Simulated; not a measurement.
# Molecular dynamics of Li4CuP6O18

Input:

```yaml
accuracy: low
crystal:
  lattice:
    - [7.326126, 0.0, 0.0]
    - [-3.035301, 6.931719, 0.0]
    - [-1.248893, -3.115175, 6.967056]
  atoms:
    - { symbol: Li, position: [0.215908, 0.062954, 0.887175] }
    - { symbol: Li, position: [0.628268, 0.445649, 0.839067] }
    - { symbol: Li, position: [0.487194, 0.998306, 0.528157] }
    - { symbol: Li, position: [0.363797, 0.543016, 0.150473] }
    - { symbol: Cu, position: [0.795699, 0.94321, 0.132679] }
    - { symbol: P, position: [0.986935, 0.31505, 0.779496] }
    - { symbol: P, position: [0.340297, 0.686334, 0.78271] }
    - { symbol: P, position: [0.207328, 0.262865, 0.497722] }
    - { symbol: P, position: [0.774942, 0.722936, 0.498939] }
    - { symbol: P, position: [0.672945, 0.319338, 0.206848] }
    - { symbol: P, position: [0.021657, 0.700889, 0.235347] }
    - { symbol: O, position: [0.111466, 0.282822, 0.931823] }
    - { symbol: O, position: [0.510255, 0.691229, 0.934693] }
    - { symbol: O, position: [0.113988, 0.564923, 0.811602] }
    - { symbol: O, position: [0.757888, 0.256179, 0.747871] }
    - { symbol: O, position: [0.37071, 0.220766, 0.597974] }
    - { symbol: O, position: [0.003564, 0.200144, 0.571136] }
    - { symbol: O, position: [0.361453, 0.885497, 0.765454] }
    - { symbol: O, position: [0.837326, 0.813496, 0.71276] }
    - { symbol: O, position: [0.306726, 0.520038, 0.569875] }
    - { symbol: O, position: [0.695598, 0.465191, 0.421944] }
    - { symbol: O, position: [0.112021, 0.161593, 0.27909] }
    - { symbol: O, position: [0.660962, 0.115852, 0.212002] }
    - { symbol: O, position: [0.99426, 0.800048, 0.440345] }
    - { symbol: O, position: [0.620876, 0.758772, 0.375295] }
    - { symbol: O, position: [0.250938, 0.769065, 0.261868] }
    - { symbol: O, position: [0.902786, 0.449058, 0.187409] }
    - { symbol: O, position: [0.502721, 0.314534, 0.061622] }
    - { symbol: O, position: [0.891492, 0.730247, 0.078623] }
basis:
  ecutwfc: 420.0
kpoints:
  mp_grid: { grid: [2, 2, 1] }
hamiltonian:
  xc: pbesol
scf:
  occupations: { method: fermi_dirac, width: 0.05 }
  lower_state_search: "off"
md:
  timestep: 1
  n_steps: 100
  ensemble: npt_langevin
  temperature: 700.0
  initial_velocities: maxwell_boltzmann
  seed: 355609
  friction: 0.02
  pressure: 20.0
  fix_cell: [shape]
```

Launched with:

```bash
$ dft run input.yaml --threads 1 --pin off --max-ram 3072MiB --backend cpu --events-out ev --progress --plain --runs-dir out
```

It starts from an unrelaxed structure (largest force component 0.97 eV/Å).

Output, in part (step lines):

```
md step     0: t =     0.00 fs  T =   675.9 K  F+E_penalty+E_count = -21951.57983048 eV  E_kin = 2.533496 eV  conserved = -21905.23473490 eV  P_inst = -5.6728 GPa  V = 353.8055 Å³  selection 1  (22 SCF iters)
md step     1: t =     1.00 fs  T =   660.7 K  F+E_penalty+E_count = -21951.55018763 eV  E_kin = 2.476786 eV  conserved = -21905.23408792 eV  P_inst = -5.7934 GPa  V = 353.5921 Å³  selection 1  (16 SCF iters)
md step     2: t =     2.00 fs  T =   635.6 K  F+E_penalty+E_count = -21951.50733862 eV  E_kin = 2.382469 eV  conserved = -21905.23369735 eV  P_inst = -5.6463 GPa  V = 353.0168 Å³  selection 1  (16 SCF iters)
md step     3: t =     3.00 fs  T =   613.4 K  F+E_penalty+E_count = -21951.45405662 eV  E_kin = 2.299263 eV  conserved = -21905.23352558 eV  P_inst = -5.2648 GPa  V = 352.1409 Å³  selection 1  (16 SCF iters)
md step     4: t =     4.00 fs  T =   533.5 K  F+E_penalty+E_count = -21951.38835800 eV  E_kin = 1.999766 eV  conserved = -21905.23328241 eV  P_inst = -4.7774 GPa  V = 351.0027 Å³  selection 1  (17 SCF iters)
md step     5: t =     5.00 fs  T =   517.1 K  F+E_penalty+E_count = -21951.31482502 eV  E_kin = 1.938252 eV  conserved = -21905.23346413 eV  P_inst = -4.0404 GPa  V = 349.6076 Å³  selection 1  (13 SCF iters)
md step     6: t =     6.00 fs  T =   488.3 K  F+E_penalty+E_count = -21951.23590946 eV  E_kin = 1.830436 eV  conserved = -21905.23335123 eV  P_inst = -3.1775 GPa  V = 347.9148 Å³  selection 1  (13 SCF iters)
md step     7: t =     7.00 fs  T =   431.4 K  F+E_penalty+E_count = -21951.15099830 eV  E_kin = 1.617194 eV  conserved = -21905.23323285 eV  P_inst = -2.2442 GPa  V = 345.9202 Å³  selection 1  (10 SCF iters)
[... lines left out ...]
```

The steps, from the saved trajectory:

| time (fs) | T (K) | potential energy less start (eV) | conserved less start (meV/atom) | P (GPa) | volume (Å³) |
| --- | --- | --- | --- | --- | --- |
| 0.0 | 676 | 0.000 | 0.00 | -5.7 | 353.8 |
| 3.0 | 613 | 0.126 | 0.04 | -5.3 | 352.1 |
| 6.0 | 488 | 0.344 | 0.05 | -3.2 | 347.9 |
| 9.0 | 374 | 0.615 | 0.06 | 0.0 | 341.2 |
| 12.0 | 297 | 0.900 | 0.00 | 3.9 | 332.9 |
| 15.0 | 423 | 1.200 | -0.07 | 8.1 | 323.7 |
| 18.0 | 536 | 1.651 | -0.08 | 12.0 | 313.9 |
| 21.0 | 649 | 2.175 | -0.14 | 15.5 | 304.2 |
| 24.0 | 760 | 2.928 | -0.06 | 18.3 | 295.2 |
| 27.0 | 817 | 3.745 | -0.05 | 20.5 | 286.7 |
| 30.0 | 797 | 4.426 | -0.05 | 22.4 | 278.9 |
| 33.0 | 856 | 4.976 | -0.08 | 24.1 | 271.8 |
| 36.0 | 1001 | 5.691 | -0.10 | 26.5 | 265.3 |
| 39.0 | 1003 | 6.366 | -0.05 | 28.3 | 260.0 |
| 42.0 | 967 | 7.107 | -0.07 | 29.6 | 255.7 |
| 45.0 | 881 | 7.860 | 0.03 | 29.6 | 252.8 |
| 48.0 | 837 | 8.315 | 0.04 | 28.7 | 250.7 |
| 51.0 | 881 | 8.589 | -0.03 | 28.2 | 249.1 |
| 54.0 | 802 | 8.761 | 0.07 | 27.6 | 248.4 |
| 57.0 | 833 | 8.605 | 0.00 | 27.5 | 248.1 |
| 60.0 | 1027 | 8.151 | -0.16 | 28.0 | 248.3 |
| 63.0 | 1045 | 7.921 | -0.10 | 28.8 | 249.1 |
| 66.0 | 960 | 7.886 | -0.07 | 30.0 | 250.3 |
| 69.0 | 957 | 7.884 | -0.10 | 31.0 | 251.8 |
| 72.0 | 1002 | 7.597 | -0.10 | 30.0 | 254.0 |
| 75.0 | 993 | 7.144 | -0.11 | 27.2 | 256.6 |
| 78.0 | 965 | 6.589 | -0.12 | 23.1 | 259.4 |
| 81.0 | 948 | 6.158 | -0.15 | 18.4 | 262.2 |
| 84.0 | 978 | 5.957 | -0.11 | 14.5 | 264.5 |
| 87.0 | 958 | 5.781 | -0.06 | 12.0 | 266.5 |
| 90.0 | 884 | 5.496 | -0.05 | 11.5 | 268.0 |
| 93.0 | 972 | 5.039 | -0.06 | 12.9 | 268.8 |
| 96.0 | 995 | 4.444 | -0.07 | 14.6 | 269.5 |
| 99.0 | 1113 | 3.976 | -0.13 | 16.3 | 269.9 |

All steps were run. The conserved energy stayed within 0.16 meV per atom of its start (net change -0.11 meV per atom), so the integration is sound. The mean temperature of the second half is 37 % above the set value. A run of 0.1 ps of so small a system gives no equilibrium averages. Limits of this set-up: coarse k mesh, odd electron count without spin, low accuracy level. The cell's volume went from 354 to 270 Å³.

Mean squared displacements from the first frame to the last, about the centre of mass, the cell's change included: Li 0.14 Å², Cu 0.16 Å², P 0.16 Å², O 0.17 Å².

Last frame:

```xyz
29
Lattice="6.6943 0.0000 0.0000 -2.7735 6.3339 0.0000 -1.1412 -2.8465 6.3662" Properties=species:S:1:pos:R:3
Li 0.349 -2.149 5.764
Li 1.835 0.367 5.443
Li -0.077 4.748 3.476
Li 0.881 3.326 0.895
Cu 2.692 5.620 0.335
P 4.778 -0.397 5.051
P -0.549 2.039 4.834
P 0.066 0.190 2.945
P 2.721 3.175 3.493
P 3.399 1.295 1.520
P -1.941 3.720 1.599
O -0.974 -0.675 6.079
O 0.452 1.524 5.839
O -1.994 1.319 4.936
O 3.404 -0.861 5.136
O 1.090 -0.400 3.846
O -1.381 -0.527 3.439
O -0.919 3.487 4.751
O 2.777 3.151 4.945
O -0.090 1.770 3.343
O 2.828 1.574 3.011
O 0.116 0.228 1.438
O 3.941 -0.037 1.238
O 3.995 3.817 2.939
O 1.499 3.747 2.893
O -0.606 4.341 1.656
O 4.802 2.139 1.552
O 2.465 1.954 0.565
O 3.974 4.203 0.393
```

The run took 11 min on 1 thread of Intel(R) Xeon(R) Platinum 8488C (Sapphire Rapids) (shared host), peak memory 0.84 GiB.
